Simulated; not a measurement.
# MgAs (quartet): one geometry, many settings at distance As1–Mg2 = 4.956 Å, part 2 of 2

Gaussian basis; the settings change from run to run. Earlier steps stand in the parts before.

### Step 7. BCCD(T) on ROHF/STO-3G

in.yaml reads:

```yaml
crystal:
  periodic: [false, false, false]
  atoms:
    - {symbol: As, position_ang: [0.000000, 0.000000, 0.000000]}
    - {symbol: Mg, position_ang: [0.000000, 0.000000, 4.956000]}
basis:
  gaussian: {orbitals: STO-3G}
magnetization: {spin_polarized: false, initial_magnetization: 3}
correlation: {method: bccd_t, electrons: outside_noble_gas}
output: {forces: true}
```

On the command line:

```sh
$ dft run in.yaml --threads 1 --pin off --events-out ev --progress --plain --max-ram 2393MiB
```

The program printed:

```text
Functional definition: HF
  name "HF"
  cite "Fock, Z. Phys. 61, 126 (1930) doi:10.1007/BF01340294"
  parent pbe
  exchange = exact_x
  correlation = 0
249 factors; integrals over basis functions are off by at most 6.0e-5 eV
mean field evaluation 1: about -65477.9649 eV, gradient 3.4e-1 eV
mean field evaluation 2: about -65477.9653 eV, gradient 3.4e-1 eV
mean field evaluation 4: about -65477.9708 eV, gradient 3.8e-2 eV
mean field evaluation 8: about -65477.9708 eV, gradient 4.9e-7 eV
mean field -65477.97078818 eV, -2406.2710439030 hartree, gradient 3.9e-6 eV, S^2 3.750000; 0 other end points of the search recorded, 0 dependent functions left out
mean field evaluation 16: about -65477.9149 eV, gradient 1.3e0 eV
19 core orbitals not correlated: weight in the atoms' cores, before any rotation towards them, 1.000 or more for the frozen orbitals, at most 0.000 for the correlated occupied ones
reference -65477.97078818 eV, -2406.2710439030 hartree; 5, 2 occupied and 3, 6 virtual orbitals, 249 factors
second order -0.55808322 eV of doubles, -0.00000419 eV of singles
cycle   1  -0.80747164 eV  change   -2.5e-1 eV  update   5.7e-2
cycle   2  -0.99046040 eV  change   -1.8e-1 eV  update   2.4e-2
cycle   3  -0.98481070 eV  change    5.6e-3 eV  update   5.5e-4
cycle   4  -0.98707155 eV  change   -2.3e-3 eV  update   2.4e-4
cycle   5  -0.98618943 eV  change    8.8e-4 eV  update   6.9e-5
cycle   6  -0.98653602 eV  change   -3.5e-4 eV  update   5.2e-5
cycle   7  -0.98662695 eV  change   -9.1e-5 eV  update   4.5e-6
cycle   8  -0.98657491 eV  change    5.2e-5 eV  update   7.9e-6
cycle   9  -0.98655990 eV  change    1.5e-5 eV  update   8.4e-7
cycle  10  -0.98656785 eV  change   -8.0e-6 eV  update   1.2e-6
cycle  11  -0.98656876 eV  change   -9.1e-7 eV  update   1.2e-7
perturbative correction -0.00000254 eV, -0.0000000933 hartree
the calculation of the forces begins
Total energy: -65478.95735948 eV, -2406.3072997296 hartree
Atom 0 at     0.000000     0.000000     0.000000 Å, force     0.000000     0.000000     0.003033 eV/Å
Atom 1 at     0.000000     0.000000     4.956000 Å, force    -0.000000     0.000000    -0.003033 eV/Å
Dipole moment:     0.000000    -0.000000     0.000153 e Å
```

Wall time 1.6 s (1 thread of Intel Xeon at 2.50GHz, shared host).

From the report: correlation -0.9866 eV; largest double amplitude 0.13.

### Step 8. BCCD(T)/6-31G

in.yaml reads:

```yaml
crystal:
  periodic: [false, false, false]
  atoms:
    - {symbol: As, position_ang: [0.000000, 0.000000, 0.000000]}
    - {symbol: Mg, position_ang: [0.000000, 0.000000, 4.956000]}
basis:
  gaussian: {orbitals: 6-31G}
magnetization: {spin_polarized: true, initial_magnetization: 3}
hamiltonian: {xc: {name: r2SCAN}}
correlation: {method: bccd_t, electrons: outside_noble_gas, diis_vectors: 4}
scf: {lower_state_search: full}
```

Launched as before.

The program printed:

```text
Functional definition: r2SCAN
  name "r2SCAN"
  cite "Furness, Kaplan, Ning, Perdew & Sun, J. Phys. Chem. Lett. 11, 8208 (2020) doi:10.1021/acs.jpclett.0c02405"
  cite "Furness, Kaplan, Ning, Perdew & Sun, J. Phys. Chem. Lett. 11, 9248 (2020) doi:10.1021/acs.jpclett.0c03077"
  parent r2scan
  parameter k0 = 0.174
  parameter k1 = 0.065
  parameter a1 = 4.9479
  exchange = r2scan_x(k0 = k0, k1 = k1, a1 = a1)
  correlation = r2scan_c
382 factors; integrals over basis functions are off by at most 5.5e-4 eV
mean field evaluation 1: about -66267.5581 eV, gradient 1.2e1 eV
mean field evaluation 2: about -66267.5554 eV, gradient 1.2e1 eV
mean field evaluation 4: about -66272.0061 eV, gradient 3.4e0 eV
mean field evaluation 8: about -66272.2305 eV, gradient 6.9e-2 eV
mean field evaluation 16: about -66272.2306 eV, gradient 1.2e-4 eV
mean field evaluation 32: about -66271.1156 eV, gradient 3.7e0 eV
mean field evaluation 64: about -66244.1322 eV, gradient 1.5e1 eV
mean field evaluation 96: about -66272.2259 eV, gradient 6.3e-1 eV
mean field -66272.23055202 eV, -2435.4595518555 hartree, gradient 7.6e-6 eV, S^2 3.752098; 6 other end points of the search recorded, 0 dependent functions left out
19 core orbitals not correlated: weight in the atoms' cores, before any rotation towards them, 1.000 or more for the frozen orbitals, at most 0.000 for the correlated occupied ones
reference -66217.51960797 eV, -2433.4489617462 hartree; 5, 2 occupied and 18, 21 virtual orbitals, 382 factors
second order -0.91745948 eV of doubles, -0.05822317 eV of singles
cycle   1  -1.28238191 eV  change   -3.1e-1 eV  update   7.5e-2
cycle   2  -1.48403507 eV  change   -2.0e-1 eV  update   3.5e-2
cycle   3  -1.47730561 eV  change    6.7e-3 eV  update   5.6e-3
cycle   4  -1.48191034 eV  change   -4.6e-3 eV  update   3.0e-3
cycle   5  -1.48024935 eV  change    1.7e-3 eV  update   1.3e-3
cycle   6  -1.48009238 eV  change    1.6e-4 eV  update   4.0e-4
cycle   7  -1.48001331 eV  change    7.9e-5 eV  update   1.2e-4
cycle   8  -1.48010126 eV  change   -8.8e-5 eV  update   4.6e-5
cycle   9  -1.48010581 eV  change   -4.6e-6 eV  update   2.0e-5
cycle  10  -1.48010105 eV  change    4.8e-6 eV  update   1.2e-5
cycle  11  -1.48009363 eV  change    7.4e-6 eV  update   8.8e-6
cycle  12  -1.48009560 eV  change   -2.0e-6 eV  update   4.7e-6
perturbative correction -0.00480534 eV, -0.0001765930 hartree
Total energy: -66219.00450891 eV, -2433.5035308493 hartree
```

It took 15 s on 1 thread of Intel Xeon at 2.50GHz, shared host.

From the report: ⟨S²⟩ of the determinant 3.752 (pure quartet: 3.75); correlation -1.4849 eV; largest double amplitude 0.09.

### Step 9. MRCISD+Q(relaxed)(5,6)/6-31G

in.yaml reads:

```yaml
crystal:
  periodic: [false, false, false]
  atoms:
    - {symbol: As, position_ang: [0.000000, 0.000000, 0.000000]}
    - {symbol: Mg, position_ang: [0.000000, 0.000000, 4.956000]}
basis:
  gaussian: {orbitals: 6-31G}
magnetization: {spin_polarized: false, initial_magnetization: 3}
correlation: {method: fic_mrcisd_q_relaxed, electrons: outside_noble_gas, active_space: {window: {electrons: 5, orbitals: 6}}}
accuracy: high
scf: {lower_state_search: off}
```

Same command.

The program printed:

```text
Functional definition: HF
  name "HF"
  cite "Fock, Z. Phys. 61, 126 (1930) doi:10.1007/BF01340294"
  parent pbe
  exchange = exact_x
  correlation = 0
these checks for a lower state are left out or cut short: stability, starts, cluster_reference, orbital_swaps, neighbouring_geometries, increment
643 factors; integrals over basis functions are off by at most 4.4e-9 eV
mean field evaluation 1: about -66217.3053 eV, gradient 4.0e0 eV
mean field evaluation 2: about -66217.3074 eV, gradient 4.0e0 eV
mean field evaluation 4: about -66217.6454 eV, gradient 8.0e-1 eV
mean field evaluation 8: about -66217.6591 eV, gradient 6.3e-3 eV
mean field evaluation 16: about -66217.6591 eV, gradient 2.5e-8 eV
mean field -66217.65906931 eV, -2433.4540868556 hartree, gradient 2.5e-8 eV, S^2 3.750000; 0 other end points of the search recorded, 0 dependent functions left out
reference -66217.65906931 eV, -2433.4540868556 hartree; 24, 21 occupied and 18, 21 virtual orbitals, 643 factors
state -66218.27153947 eV, -2433.4765947190 hartree
contracted CI cycle   1: correlation 0.00000000 eV, 0.0000000000 hartree, residual 6.25e0 eV
contracted CI cycle   2: correlation -0.71416698 eV, -0.0262451525 hartree, residual 1.62e0 eV
contracted CI cycle   3: correlation -0.77965185 eV, -0.0286516770 hartree, residual 5.29e-1 eV
contracted CI cycle   4: correlation -0.78782480 eV, -0.0289520275 hartree, residual 2.93e-1 eV
contracted CI cycle   5: correlation -0.79031917 eV, -0.0290436939 hartree, residual 9.85e-2 eV
contracted CI cycle   6: correlation -0.79052587 eV, -0.0290512898 hartree, residual 2.66e-2 eV
contracted CI cycle   7: correlation -0.79054773 eV, -0.0290520934 hartree, residual 1.13e-2 eV
contracted CI cycle   8: correlation -0.79055091 eV, -0.0290522100 hartree, residual 3.62e-3 eV
contracted CI cycle   9: correlation -0.79055102 eV, -0.0290522141 hartree, residual 6.61e-4 eV
contracted CI cycle  10: correlation -0.79055103 eV, -0.0290522144 hartree, residual 2.94e-4 eV
contracted CI cycle  11: correlation -0.79055103 eV, -0.0290522145 hartree, residual 1.07e-4 eV
contracted CI cycle  12: correlation -0.79055103 eV, -0.0290522145 hartree, residual 4.56e-5 eV
contracted CI cycle  13: correlation -0.79055103 eV, -0.0290522145 hartree, residual 3.01e-5 eV
contracted CI cycle  14: correlation -0.79055103 eV, -0.0290522145 hartree, residual 7.68e-6 eV
state -66218.27153947 eV, -2433.4765947190 hartree; corrected -66219.09045197 eV, -2433.5066891984 hartree
Total energy: -66219.09045197 eV, -2433.5066891984 hartree
Checks for a lower state left out: stability, starts, cluster_reference, orbital_swaps, neighbouring_geometries, increment
```

Wall time 6 s (1 thread of Intel Xeon at 2.50GHz, shared host).

From the report: 24 determinants; active occupations 1.88, 1.00, 1.00, 1.00, 0.06, 0.06.

### Step 10. NEVPT4(SD)(3,4)/cc-pVDZ

in.yaml reads:

```yaml
crystal:
  periodic: [false, false, false]
  atoms:
    - {symbol: As, position_ang: [0.000000, 0.000000, 0.000000]}
    - {symbol: Mg, position_ang: [0.000000, 0.000000, 4.956000]}
basis:
  gaussian: {orbitals: cc-pVDZ}
magnetization: {spin_polarized: false, initial_magnetization: 3}
correlation: {method: fic_nevpt4_sd, electrons: outside_noble_gas, active_space: {window: {electrons: 3, orbitals: 4}}}
scf: {lower_state_search: off}
```

Launched as before.

The program printed:

```text
Functional definition: HF
  name "HF"
  cite "Fock, Z. Phys. 61, 126 (1930) doi:10.1007/BF01340294"
  parent pbe
  exchange = exact_x
  correlation = 0
these checks for a lower state are left out or cut short: stability, starts, cluster_reference, orbital_swaps, neighbouring_geometries, increment
493 factors; integrals over basis functions are off by at most 1.5e-4 eV
mean field evaluation 1: about -66226.0965 eV, gradient 4.0e0 eV
mean field evaluation 2: about -66226.0982 eV, gradient 4.0e0 eV
mean field evaluation 4: about -66226.3528 eV, gradient 8.3e-1 eV
mean field evaluation 8: about -66226.3715 eV, gradient 3.8e-2 eV
mean field -66226.37155006 eV, -2433.7742646178 hartree, gradient 1.5e-6 eV, S^2 3.750000; 0 other end points of the search recorded, 0 dependent functions left out
reference -66226.37155006 eV, -2433.7742646178 hartree; 24, 21 occupied and 21, 24 virtual orbitals, 493 factors
state -66226.37155006 eV, -2433.7742646178 hartree
state -66226.37155006 eV, -2433.7742646178 hartree; corrected -66229.17613565 eV, -2433.8773312372 hartree
WARN: 1 active orbitals are nearly empty or full. The corrections depend on them more than the energy does, and are more stable in an active space without them
Total energy: -66229.17613565 eV, -2433.8773312372 hartree
Checks for a lower state left out: stability, starts, cluster_reference, orbital_swaps, neighbouring_geometries, increment
```

Run time: 3.8 s. Hardware: 1 thread of Intel Xeon at 2.50GHz, shared host.

From the report: 2 determinants; active occupations 1.00, 1.00, 1.00, 0.00. The report marks this result as in doubt.

### Step 11. All runs side by side

 † marks a result that the program doubts.

| level | correlated | functions | energy (eV) | time |
| --- | --- | --- | --- | --- |
| CCSD(T)/def2-SVPD (on PBE0 orbitals) | outside noble gas | 59 | -66220.3983 | 8.5 s |
| BCCD(T) on ROHF/6-31G | outside noble gas | 42 | -66219.0839 | 7 s |
| CISD/STO-3G | outside noble gas | 27 | -65478.9574 | 0.89 s |
| CCSDT(Q) on UHF/def2-mTZVP | outside noble gas | 50 | -66229.6964 | 11 s |
| MP2 on ROHF/6-31G* | valence | 54 | -66225.5898 | 7 s |
| BCCD(T) on ROHF/STO-3G | outside noble gas | 27 | -65478.9574 | 1.6 s |
| BCCD(T)/6-31G (on r2SCAN orbitals) | outside noble gas | 42 | -66219.0045 | 15 s |
| MRCISD+Q(relaxed)(5,6)/6-31G | outside noble gas | 42 | -66219.0905 | 6 s |
| NEVPT4(SD)(3,4)/cc-pVDZ † | outside noble gas | 45 | -66229.1761 | 3.8 s |

### Step 12. What came out

The summary covers parts 1 to 2.

| quantity | value |
| --- | --- |
| runs | 9 |
| quickest | CISD/STO-3G, 0.89 s |
| slowest | BCCD(T)/6-31G (on r2SCAN orbitals), 15 s |

**Reading.** Total energies in different bases, with other cores or another treatment of relativity can't be set against each other. BCCD(T)/6-31G (on r2SCAN orbitals) took 17 times as long as CISD/STO-3G; the jobs differ in more than the method.
